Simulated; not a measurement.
# AlGa (singlet): a spread of methods, bases and active spaces at distance Al1–Ga2 = 6.697 Å

Aim: run AlGa (singlet) at one geometry under a spread of methods, basis sets, frozen cores, active spaces and options, and see what each costs and gives.

Method: the settings change from run to run; program: unnamed code, Gaussian basis.

## Step 1: The system

The geometry derives from a PBE0/def2-TZVP stationary point (not a proven minimum). One bond is set to the value named and the two fragments are kept rigid. No spin-orbit coupling is included. 

2 atoms, charge 0, spin multiplicity 1.

Atoms are counted from 1 here; the program's logs count them from 0.

No contacts short enough for the rule that draws bonds.

## Step 2: HF/6-31G*

Input file in.yaml:

```yaml
crystal:
  periodic: [false, false, false]
  atoms:
    - {symbol: Al, position_ang: [0.000000, 0.000000, 0.000000]}
    - {symbol: Ga, position_ang: [0.000000, 0.000000, 6.697000]}
basis:
  gaussian: {orbitals: "6-31G*"}
magnetization: {spin_polarized: true, initial_magnetization: 0}
hamiltonian: {xc: hf}
output: {orbitals: {seedname: orbitals}}
```

Command:

```console
dft run in.yaml --threads 1 --pin off --events-out ev --progress --plain --max-ram 2393MiB
```

Log:

```text
Functional definition: HF
  name "HF"
  cite "Fock, Z. Phys. 61, 126 (1930) doi:10.1007/BF01340294"
  parent pbe
  exchange = exact_x
  correlation = 0
476 factors; integrals over basis functions are off by at most 5.6e-4 eV
mean field evaluation 1: about -58904.8218 eV, gradient 1.8e0 eV
mean field evaluation 2: about -58904.8231 eV, gradient 1.8e0 eV
mean field evaluation 4: about -58904.9096 eV, gradient 5.2e-1 eV
mean field evaluation 8: about -58904.9147 eV, gradient 1.7e-3 eV
mean field evaluation 16: about -58904.9762 eV, gradient 4.4e-1 eV
mean field evaluation 32: about -58907.2793 eV, gradient 2.6e-1 eV
mean field evaluation 64: about -58907.2750 eV, gradient 2.4e-2 eV
mean field evaluation 96: about -58907.2736 eV, gradient 5.7e-1 eV
mean field evaluation 128: about -58907.2662 eV, gradient 7.5e-1 eV
mean field evaluation 160: about -58907.2658 eV, gradient 2.2e-2 eV
mean field evaluation 192: about -58907.2649 eV, gradient 1.5e-2 eV
mean field evaluation 224: about -58907.2781 eV, gradient 2.6e-2 eV
mean field evaluation 256: about -58907.2685 eV, gradient 4.1e-3 eV
mean field evaluation 288: about -58907.0395 eV, gradient 3.2e0 eV
mean field evaluation 320: about -58907.2577 eV, gradient 3.9e-2 eV
mean field evaluation 352: about -58907.2482 eV, gradient 7.0e-1 eV
mean field evaluation 384: about -58904.9028 eV, gradient 1.6e0 eV
mean field evaluation 416: about -58904.9147 eV, gradient 2.3e-3 eV
mean field evaluation 448: about -58898.5686 eV, gradient 5.8e0 eV
mean field -58907.27914249 eV, -2164.8025796988 hartree, gradient 6.6e-6 eV, S^2 1.014883; 8 other end points of the search recorded, 0 dependent functions left out
reference -58907.27914249 eV, -2164.8025796988 hartree; 22, 22 occupied and 32, 32 virtual orbitals, 476 factors
Total energy: -58907.27914249 eV, -2164.8025796988 hartree
```

Run time: 4.4 s. Hardware: 1 thread of Arm Neoverse V2, shared host.

From the report: ⟨S²⟩ of the determinant 1.015 (pure singlet: 0.00). The determinant is far from a pure spin state, so its energy mixes those of several spin states (harmless only where they are near-degenerate, as at dissociation).

## Step 3: MP2 on UHF/def2-SVP

Input file in.yaml:

```yaml
crystal:
  periodic: [false, false, false]
  atoms:
    - {symbol: Al, position_ang: [0.000000, 0.000000, 0.000000]}
    - {symbol: Ga, position_ang: [0.000000, 0.000000, 6.697000]}
basis:
  gaussian: {orbitals: def2-SVP, fitting: {mean_field: def2-universal-jkfit}}
magnetization: {spin_polarized: true, initial_magnetization: 0}
correlation: {method: mp2, electrons: all}
accuracy: high
```

The command is unchanged.

Log, cut to the lines that bear on the results:

```text
Functional definition: HF
  name "HF"
  cite "Fock, Z. Phys. 61, 126 (1930) doi:10.1007/BF01340294"
  parent pbe
[...]
394 factors; integrals over basis functions are off by at most 4.2e-2 eV
[...]
mean field -58906.22302692 eV, -2164.7637681674 hartree, gradient 1.9e-8 eV, S^2 1.017315; 25 other end points of the search recorded, 0 dependent functions left out
reference -58906.22302692 eV, -2164.7637681674 hartree; 22, 22 occupied and 28, 28 virtual orbitals, 394 factors
second order -6.68288089 eV of doubles, -0.00000000 eV of singles
Total energy: -58912.90590781 eV, -2165.0093595103 hartree
```

Wall time 7.5 s (1 thread of Arm Neoverse V2, shared host).

From the report: ⟨S²⟩ of the determinant 1.017 (pure singlet: 0.00). The determinant is far from a pure spin state, so its energy mixes those of several spin states (harmless only where they are near-degenerate, as at dissociation).

## Step 4: BCCD on RHF/6-31G

Input file in.yaml:

```yaml
crystal:
  periodic: [false, false, false]
  atoms:
    - {symbol: Al, position_ang: [0.000000, 0.000000, 0.000000]}
    - {symbol: Ga, position_ang: [0.000000, 0.000000, 6.697000]}
basis:
  gaussian: {orbitals: 6-31G}
magnetization: {spin_polarized: false}
correlation: {method: bccd, electrons: all}
```

Launched as before.

Log, cut to the lines that bear on the results:

```text
Functional definition: HF
  name "HF"
  cite "Fock, Z. Phys. 61, 126 (1930) doi:10.1007/BF01340294"
  parent pbe
[...]
391 factors; integrals over basis functions are off by at most 4.7e-4 eV
[...]
mean field -58903.65011902 eV, -2164.6692155458 hartree, gradient 6.1e-6 eV, S^2 0.000000; 17 other end points of the search recorded, 0 dependent functions left out; unrestricted orbitals would lower it
[...]
determinant -58903.65011902 eV, -2164.6692155458 hartree, with singles and doubles -58912.20035344 eV, -2164.9834308654 hartree
determinant -58903.21025978 eV, -2164.6530510170 hartree, with singles and doubles -58912.04298102 eV, -2164.9776475354 hartree
determinant -58903.07951611 eV, -2164.6482462756 hartree, with singles and doubles -58911.98781259 eV, -2164.9756201332 hartree
determinant -58902.87768839 eV, -2164.6408292438 hartree, with singles and doubles -58911.87094099 eV, -2164.9713251810 hartree
[...]
determinant -58903.65011902 eV, -2164.6692155458 hartree, with singles and doubles -58912.58365877 eV, -2164.9975170762 hartree
determinant -58903.21025978 eV, -2164.6530510170 hartree, with singles and doubles -58912.56588167 eV, -2164.9968637800 hartree
determinant -58903.07951611 eV, -2164.6482462756 hartree, with singles and doubles -58912.55975853 eV, -2164.9966387588 hartree
determinant -58902.87768839 eV, -2164.6408292438 hartree, with singles and doubles -58912.54452026 eV, -2164.9960787627 hartree
unrestricted determinant -58905.85436885 eV, -2164.7502202330 hartree, S^2 1.0005
reference -58903.65011902 eV, -2164.6692155458 hartree; 22, 22 occupied and 20, 20 virtual orbitals, 391 factors
second order -8.24329214 eV of doubles, -0.00000000 eV of singles
cycle   1  -8.94197507 eV  change   -8.4e-3 eV  update   1.6e-2
[...]
cycle  13  -8.91454893 eV  change   -5.6e-6 eV  update   6.0e-6
WARN: these amplitudes may be one of several solutions (largest doubles amplitude 0.80, level shift 4.24 eV)
Total energy: -58912.56466795 eV, -2164.9968191765 hartree
```

Wall time 12 s (1 thread of Arm Neoverse V2, shared host).

From the report: correlation -8.9145 eV; largest double amplitude 0.80. The report flags that the cluster equations may have other roots.

## Step 5: MRCISD+Q(6,7)/cc-pVDZ

Input file in.yaml:

```yaml
crystal:
  periodic: [false, false, false]
  atoms:
    - {symbol: Al, position_ang: [0.000000, 0.000000, 0.000000]}
    - {symbol: Ga, position_ang: [0.000000, 0.000000, 6.697000]}
basis:
  gaussian: {orbitals: cc-pVDZ}
correlation: {method: fic_mrcisd_q, electrons: outside_noble_gas, active_space: {window: {electrons: 6, orbitals: 7}, states: [{multiplicity: 1, weights: [1, 1]}]}}
accuracy: high
```

Launched as before.

Log, cut to the lines that bear on the results:

```text
Functional definition: HF
  name "HF"
  cite "Fock, Z. Phys. 61, 126 (1930) doi:10.1007/BF01340294"
  parent pbe
[...]
781 factors; integrals over basis functions are off by at most 4.8e-9 eV
[...]
mean field -58911.96768759 eV, -2164.9748805531 hartree, gradient 1.8e-8 eV, S^2 0.000000; 18 other end points of the search recorded, 0 dependent functions left out; unrestricted orbitals would lower it
reference -58911.96768759 eV, -2164.9748805531 hartree; 22, 22 occupied and 23, 23 virtual orbitals, 781 factors
state -58915.17677778 eV, -2165.0928124424 hartree
state -58915.17655295 eV, -2165.0928041799 hartree
contracted CI cycle   1: correlation 0.00000000 eV, 0.0000000000 hartree, residual 6.28e0 eV
contracted CI cycle   2: correlation -1.59821364 eV, -0.0587332679 hartree, residual 1.49e0 eV
[...]
contracted CI cycle   9: correlation -1.69674976 eV, -0.0623544034 hartree, residual 2.25e-4 eV
contracted CI cycle  10: correlation -1.69674976 eV, -0.0623544035 hartree, residual 8.20e-5 eV
contracted CI cycle  11: correlation -1.69674976 eV, -0.0623544035 hartree, residual 7.41e-5 eV
contracted CI cycle  12: correlation -1.69674976 eV, -0.0623544036 hartree, residual 5.39e-5 eV
contracted CI cycle  13: correlation -1.69674976 eV, -0.0623544036 hartree, residual 1.80e-5 eV
contracted CI cycle  14: correlation -1.69674976 eV, -0.0623544036 hartree, residual 6.58e-6 eV
state -58915.15527728 eV, -2165.0920223134 hartree; corrected -58916.98734163 eV, -2165.1593494365 hartree
state -58915.17677778 eV, -2165.0928124424 hartree; corrected -58917.00198738 eV, -2165.1598876580 hartree
state -58915.17655295 eV, -2165.0928041799 hartree; corrected -58917.00132083 eV, -2165.1598631627 hartree
[...]
the orbitals are reached from those of the next higher spin: the first search ends at -58915.15656214 eV, -2165.0920695314 hartree
Total energy: -58917.00165411 eV, -2165.1598754103 hartree
```

Wall time 83 s (1 thread of Arm Neoverse V2, shared host).

From the report: 608 determinants; active occupations (of the averaged states) 1.96, 1.92, 1.00, 0.52, 0.52, 0.05, 0.04.

## Step 6: All runs side by side

 † marks a result that the program doubts.

```csv
level,correlated,functions,energy (eV),time
HF/6-31G*,,54,-58907.2791,4.4 s
MP2 on UHF/def2-SVP,all,50,-58912.9059,7.5 s
BCCD on RHF/6-31G †,all,42,-58912.5647,12 s
"MRCISD+Q(6,7)/cc-pVDZ (mean of several states)",outside noble gas,45,-58917.0017,83 s
```

## Step 7: Results

```
quantity                                                 value
    runs                                                     4
quickest                                      HF/6-31G*, 4.4 s
 slowest  MRCISD+Q(6,7)/cc-pVDZ (mean of several states), 83 s
```

**Reading.** Total energies in different bases, with other cores or another treatment of relativity can't be set against each other. MRCISD+Q(6,7)/cc-pVDZ (mean of several states) took 19 times as long as HF/6-31G*; the jobs differ in more than the method.
